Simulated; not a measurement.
# FeB2: densities and their differences

For FeB2 at its listed geometry, this session asks how the density differs from that of free atoms, which states sit where, how the density follows a moved atom and how the functional moves the density.

Program: an electronic-structure code. Level of theory: DFT PBE, scalar-relativistic, plane waves, PAW. These are calculated values, not measurements.

### 1 The system as given

The structure is hexagonal, space group P6/mmm (No. 191). Conventional cell: a = 3.045 Å, b = 3.045 Å, c = 3.035 Å, α = 90.00°, β = 90.00°, γ = 120.00°. Fe (site symmetry 6/mmm) has 12 B at 2.32 Å as nearest neighbours. B (site symmetry -6m2) is surrounded by 3 B at 1.76 Å and 6 Fe at 2.32 Å.

Structure file:

```cif
data_structure
_symmetry_space_group_name_H-M 'P 1'
_symmetry_Int_Tables_number 1
_cell_length_a 3.0450
_cell_length_b 3.0450
_cell_length_c 3.0350
_cell_angle_alpha 90.000
_cell_angle_beta 90.000
_cell_angle_gamma 120.000
_cell_volume 24.37
loop_
_atom_site_label
_atom_site_type_symbol
_atom_site_fract_x
_atom_site_fract_y
_atom_site_fract_z
_atom_site_occupancy
Fe1 Fe 0.00000 0.00000 0.00000 1
B1 B 0.33333 0.66667 0.50000 1
B2 B 0.66667 0.33333 0.50000 1
```

The structure comes from the Crystallography Open Database.

### 2 Ground state at the listed geometry

input.yaml

```yaml
crystal:
  lattice:
    - [3.045, 0.0, 0.0]
    - [-1.5225, 2.6370473545, 0.0]
    - [0.0, 0.0, 3.035]
  atoms:
    - { symbol: Fe, position: [0.0, 0.0, 0.0], spin: 4.0 }
    - { symbol: B, position: [0.3333333333, 0.6666666667, 0.5] }
    - { symbol: B, position: [0.6666666667, 0.3333333333, 0.5] }
magnetization:
  spin_polarized: true
basis:
  ecutwfc: 420
  fft_grid_basis: typed
kpoints:
  mp_grid: { grid: [12, 12, 12] }
hamiltonian:
  xc: pbe
  pseudopotentials: { kind: paw }
scf:
  occupations: { method: gaussian, width: 0.05 }
output:
  forces: true
  stress: true
  eigenvalues: true
  bader: true
  write_density: true
  volumetric_format: npy
  populations: true
  elf: true
```

Started as:

```bash
> dft run input.yaml --threads 2 --pin off --max-ram 4096MiB --backend cpu --events-out ev --progress --plain --runs-dir out
```

What it wrote (excerpt; [...] marks lines left out):

```text
Warning: RAYON_NUM_THREADS=2 ignored (pool sized by the plan → 2); use --threads N
[...]
Pseudopotentials: kind: paw
Pseudopotential: Fe, paw, valence charge 16, recommended cutoff 420 eV (normal), Fe.paw
Pseudopotential: B, paw, valence charge 3, recommended cutoff 420 eV (normal), B.paw
Functional definition: PBE
[...]
Crystal: 3 atoms, lattice volume = 24.370 Å³
Basis set: ecut = 420 eV, 467 PW (Γ), exchange–correlation on 48×48×48 points (8 copies of the dense FFT grid, shifted against one another)
Bands: 17, of which v1, the nominal top of the filled ones, is band 11 counted from 1 (10 counted from 0)
Symmetry: 24 space group operations
Space group: P6/mmm (ITA 191), of the structure as read, at distance tolerance 2.9e-5 Å
Magnetic group: BNS 191.233 (UNI 1463), of the structure as read, at distance tolerance 2.9e-5 Å
k-points: 133 of 1728
[...]
Starting moments: Σ|m| = 4 μB on 1 of 3 sites
[...]
SCF iter   1: F=—  HF=-4793.840201 eV  |F-HF|=—  |Δ(HF+E_count)|=         —  Δρ=1.10e-1 (↑1.10e-1 ↓4.30e-2)  dr2=6.52e0  dr2_m=3.78e-1  M=3.229 μB ∫|m|=3.343 μB  β_m=0.30  ethr=3.10e-3  ⟨swp⟩=4.1  Hψ=18765  notcnv=0
[...]
SCF iter  14: F=-4792.342923 eV  HF=-4792.342923 eV  |F-HF|=3.64e-12  |Δ(HF+E_count)|=   1.40e-9  Δρ=7.83e-7 (↑4.48e-7 ↓7.83e-7)  dr2=3.34e-11  dr2_m=8.00e-11  M=2.325 μB ∫|m|=2.441 μB  ethr=9.36e-11  ⟨swp⟩=5.9  Hψ=17049  notcnv=0
[...]
SCF converged after 14 iterations
Magnetization: 2.3254 μB (12.1627 up, 9.8373 down)
Absolute magnetization: 2.4429 μB (∫|ρ↑−ρ↓|, with the PAW one-centre terms)
Spin contamination: 0.0411 ħ² per cell (⟨S²⟩ above its minimum at these occupations)
Per-site moments (μB) at R_I (Å): [(2.143020895742054, 0.9579846261504426), (0.05335873277141969, 0.7251880224907472), (0.05335873277141958, 0.7251880224907472)]
Free energy (F): -4792.342923 eV
[...]
E sigma→0 (E₀):  -4792.341668 eV
Entropy (-TS):   -0.002509 eV (-0.836 meV/atom)
Fermi energy:    15.377172 eV
[...]
--- Forces (eV/Å), atoms counted from 1 ---
  atom   1  Fe     0.00000000    -0.00000000     0.00000000
  atom   2  B     -0.00000000     0.00000000    -0.00000000
  atom   3  B      0.00000000    -0.00000000     0.00000000
[...]
--- Stress (GPa, compression-positive) ---
      -13.459356       0.000000      -0.000000
        0.000000     -13.459356       0.000000
       -0.000000      -0.000000      -8.572306
  P = ⅓ Tr σ = -11.8303 GPa (-118.303 kbar)
--- Band table (eV; the first three rows and the last of 266) ---
  k-point 0 ↑: bands = ["-73.4900", "-39.7022", "-39.4566", "-39.4566", "0.8303", "10.9277", "10.9705", "10.9705", "13.0155", "13.0155", "13.0864", "16.2991", "16.2991", "20.0104", "20.0104", "22.0787", "22.1294"]
[...]
--- Löwdin populations: 3 sites ---
  site symbol       q [e]    m [muB]
     0     Fe     15.0786     2.1473
     1      B      3.4278     0.0936
     2      B      3.4278     0.0936
  spilling = 0.002992 (of n_electrons = 22.000000)
--- Bader charges: 3 sites ---
  site symbol  charge [e]  shift [e]    m [muB]
     0     Fe      0.7816     0.0039     2.1961
     1      B     -0.3909     0.0019     0.0646
     2      B     -0.3907     0.0019     0.0646
  estimated error of the sums over rays = 4.7e-4 e
```

It took 28 s on 2 threads of Arm Neoverse N1, shared host; peak memory 0.38 GiB.

### 3 The fields of the base run

Density in a lattice plane of the grid's cell (edges 3.04 and 3.04 Å, at 0.500 of the third edge), which holds B.

Values in e/Å³, 12 rows by 12 columns:
```
0.21 0.24 0.32 0.47 0.67 0.82 0.83 0.67 0.46 0.32 0.24 0.21
0.26 0.32 0.44 0.63 0.79 0.81 0.79 0.63 0.44 0.32 0.26 0.24
0.36 0.47 0.63 0.68 0.53 0.56 0.72 0.63 0.46 0.36 0.32 0.32
0.53 0.67 0.79 0.53 0.23 0.53 0.79 0.67 0.53 0.46 0.44 0.46
0.72 0.82 0.81 0.56 0.53 0.78 0.83 0.73 0.67 0.63 0.63 0.67
0.81 0.83 0.79 0.72 0.79 0.83 0.81 0.83 0.79 0.72 0.79 0.83
0.72 0.67 0.63 0.63 0.67 0.73 0.83 0.78 0.53 0.56 0.81 0.82
0.53 0.46 0.44 0.46 0.53 0.67 0.79 0.53 0.23 0.53 0.79 0.67
0.36 0.32 0.32 0.36 0.46 0.63 0.72 0.56 0.53 0.68 0.63 0.47
0.26 0.24 0.26 0.32 0.44 0.63 0.79 0.81 0.79 0.63 0.44 0.32
0.21 0.21 0.24 0.32 0.46 0.67 0.83 0.82 0.67 0.47 0.32 0.24
0.19 0.21 0.26 0.36 0.53 0.72 0.81 0.72 0.53 0.36 0.26 0.21
```
Columns run along the first of these edges and rows up along the second, over one cell in 12 and 12 even steps from the bottom left corner. Atoms in the plane (fractional): B at (0.33, 0.67), B at (0.67, 0.33).

ELF in the same plane.

Ten even steps from ' ' (0.00) to '@' (0.87):
```
....::::--++**##%%@@@@@@@@@@@@%%##**==--::::....
..::::--==++**##%%%%%%%%%%%%%%##**++==--::::....
::--====++************************++==--::::::::
--==++++****++==--::::--==++******++====--------
++********==--..      ..--++********++==========
########**--..        ..==**########**++++++++**
%%%%%%##++::        ..--**%%%%%%%%##********####
@@@@@@##++::      ..--**%%@@@@@@%%##******##%%%%
@@@@@@##++::....::==##@@@@@@@@@@##**++++**##%%@@
@@@@@@##++------++##@@@@@@@@@@##++------++##@@@@
@@@@%%##**++++**##@@@@@@@@@@##==::....::++##@@@@
@@%%%%##******##%%@@@@@@%%**--..      ::++##@@@@
%%####********##%%%%%%%%**--..        ::++##%%%%
##**++++++++**########**==..        ..--**######
++==========++********++--..      ..--==********
----------====++******++==--::::--==++****++++==
::::::::::--==++************************++====--
......::::--==++**##%%%%%%%%%%%%%%##**++==--::::
......::::--==**##%%@@@@@@@@@@@@%%##**++--::::..
......::::==++**%%@@@@@@@@@@@@@@%%**++==::::....
```
Columns run along the first of these edges and rows up along the second, over one cell in 24 and 20 even steps from the bottom left corner. Atoms in the plane (fractional): B at (0.33, 0.67), B at (0.67, 0.33).

Both are smooth fields of the valence electrons: close to the nuclei they are not physical.

Spin density (up less down) in a lattice plane of the grid's cell (edges 3.04 and 3.04 Å, at 0.500 of the third edge), which holds B.

Values in e/Å³, 12 rows by 12 columns:
```
0.00 0.00 0.00 0.01 0.04 0.07 0.07 0.04 0.01 0.00 0.00 0.00
0.00 0.00 0.01 0.03 0.06 0.07 0.06 0.03 0.01 0.00 0.00 0.00
0.00 0.01 0.03 0.04 0.04 0.04 0.05 0.03 0.01 0.00 0.00 0.00
0.03 0.04 0.06 0.04 0.01 0.04 0.06 0.04 0.03 0.01 0.01 0.01
0.06 0.07 0.07 0.04 0.04 0.07 0.07 0.06 0.04 0.03 0.03 0.04
0.07 0.07 0.06 0.05 0.06 0.07 0.07 0.07 0.06 0.05 0.06 0.07
0.06 0.04 0.03 0.03 0.04 0.06 0.07 0.07 0.04 0.04 0.07 0.07
0.03 0.01 0.01 0.01 0.03 0.04 0.06 0.04 0.01 0.04 0.06 0.04
0.00 0.00 0.00 0.00 0.01 0.03 0.05 0.04 0.04 0.04 0.03 0.01
0.00 0.00 0.00 0.00 0.01 0.03 0.06 0.07 0.06 0.03 0.01 0.00
0.00 0.00 0.00 0.00 0.01 0.04 0.07 0.07 0.04 0.01 0.00 0.00
0.00 0.00 0.00 0.00 0.03 0.06 0.07 0.06 0.03 0.00 0.00 0.00
```
Columns run along the first of these edges and rows up along the second, over one cell in 12 and 12 even steps from the bottom left corner. Atoms in the plane (fractional): B at (0.33, 0.67), B at (0.67, 0.33).

The highest ELF values outside the cores: 0.87 on the B–B line, 0.9 Å from B.

The reference for the deformation density is the superposition of neutral spherical atoms (taken from a run stopped after its first cycle, not shown).

Deformation density: the crystal less neutral atoms. These are valence pseudo-densities (PAW): inside the atomic spheres they are not the true ones.

Deformation density in a lattice plane of the grid's cell (edges 3.04 and 3.04 Å, at 0.500 of the third edge), which holds B.

Ten even steps from ' ' (-148.62 × 10⁻³ e/Å³) to '@' (181.64 × 10⁻³ e/Å³):
```
::::------====++**%%@@@@@@%%##**++====------::::
--------====++**##%%@@@@@@##**++====----------::
------======++**##%%%%%%##**++======------------
--========++++************++++========----------
====++++++++++==----==++++++++++++======------==
++++********==::  ..--++********++++==========++
**########**--..  ::==**########**++++======++**
%%%%%%%%%%**--::::==##%%@@%%%%##****++++++++**##
@@@@@@@@%%**====++##@@@@@@@@@@%%##**++++**##%%%%
@@@@@@%%##**++**##%%@@@@@@@@@@%%##**++**##%%@@@@
@@%%%%##**++++**##%%@@@@@@@@@@##++====**%%@@@@@@
%%##**++++++++****##%%%%@@%%##==::::--**%%%%%%%%
****++======++++**########**==::  ..--**########
++++==========++++********++--..  ::==********++
====------======++++++++++++==----==++++++++++==
------------========++++************++++========
--------------======++**##%%%%%%##**++======----
--::----------====++**##@@@@@@%%##**++====------
::::::------====++**##%%@@@@@@%%**++====------::
::::::------==++**##%%@@@@@@%%##**++==------::::
```
Columns run along the first of these edges and rows up along the second, over one cell in 24 and 20 even steps from the bottom left corner. Atoms in the plane (fractional): B at (0.33, 0.67), B at (0.67, 0.33).

> What does the deformation density say about the bonding?

B–B (1.76 Å): Δρ is +0.18 e/Å³ at the midpoint, where it peaks: charge gathers in the bond, as in covalent bonding. B–Fe (2.32 Å): Δρ is about zero at the midpoint: little charge gathers at the midpoint. Outside the cores the largest gain is 0.18 e/Å³, 0.9 Å from a B nucleus, and the largest loss 0.07 e/Å³, at the edge of the Fe core regions. The rearranged charge, half the integral of |Δρ|, is about 0.13 e an atom. Bader charges: Fe +0.78 and B −0.39 e.

> Metal or insulator at this level?

It is metallic at this level of theory.

(Part 1 of 2 ends here.)
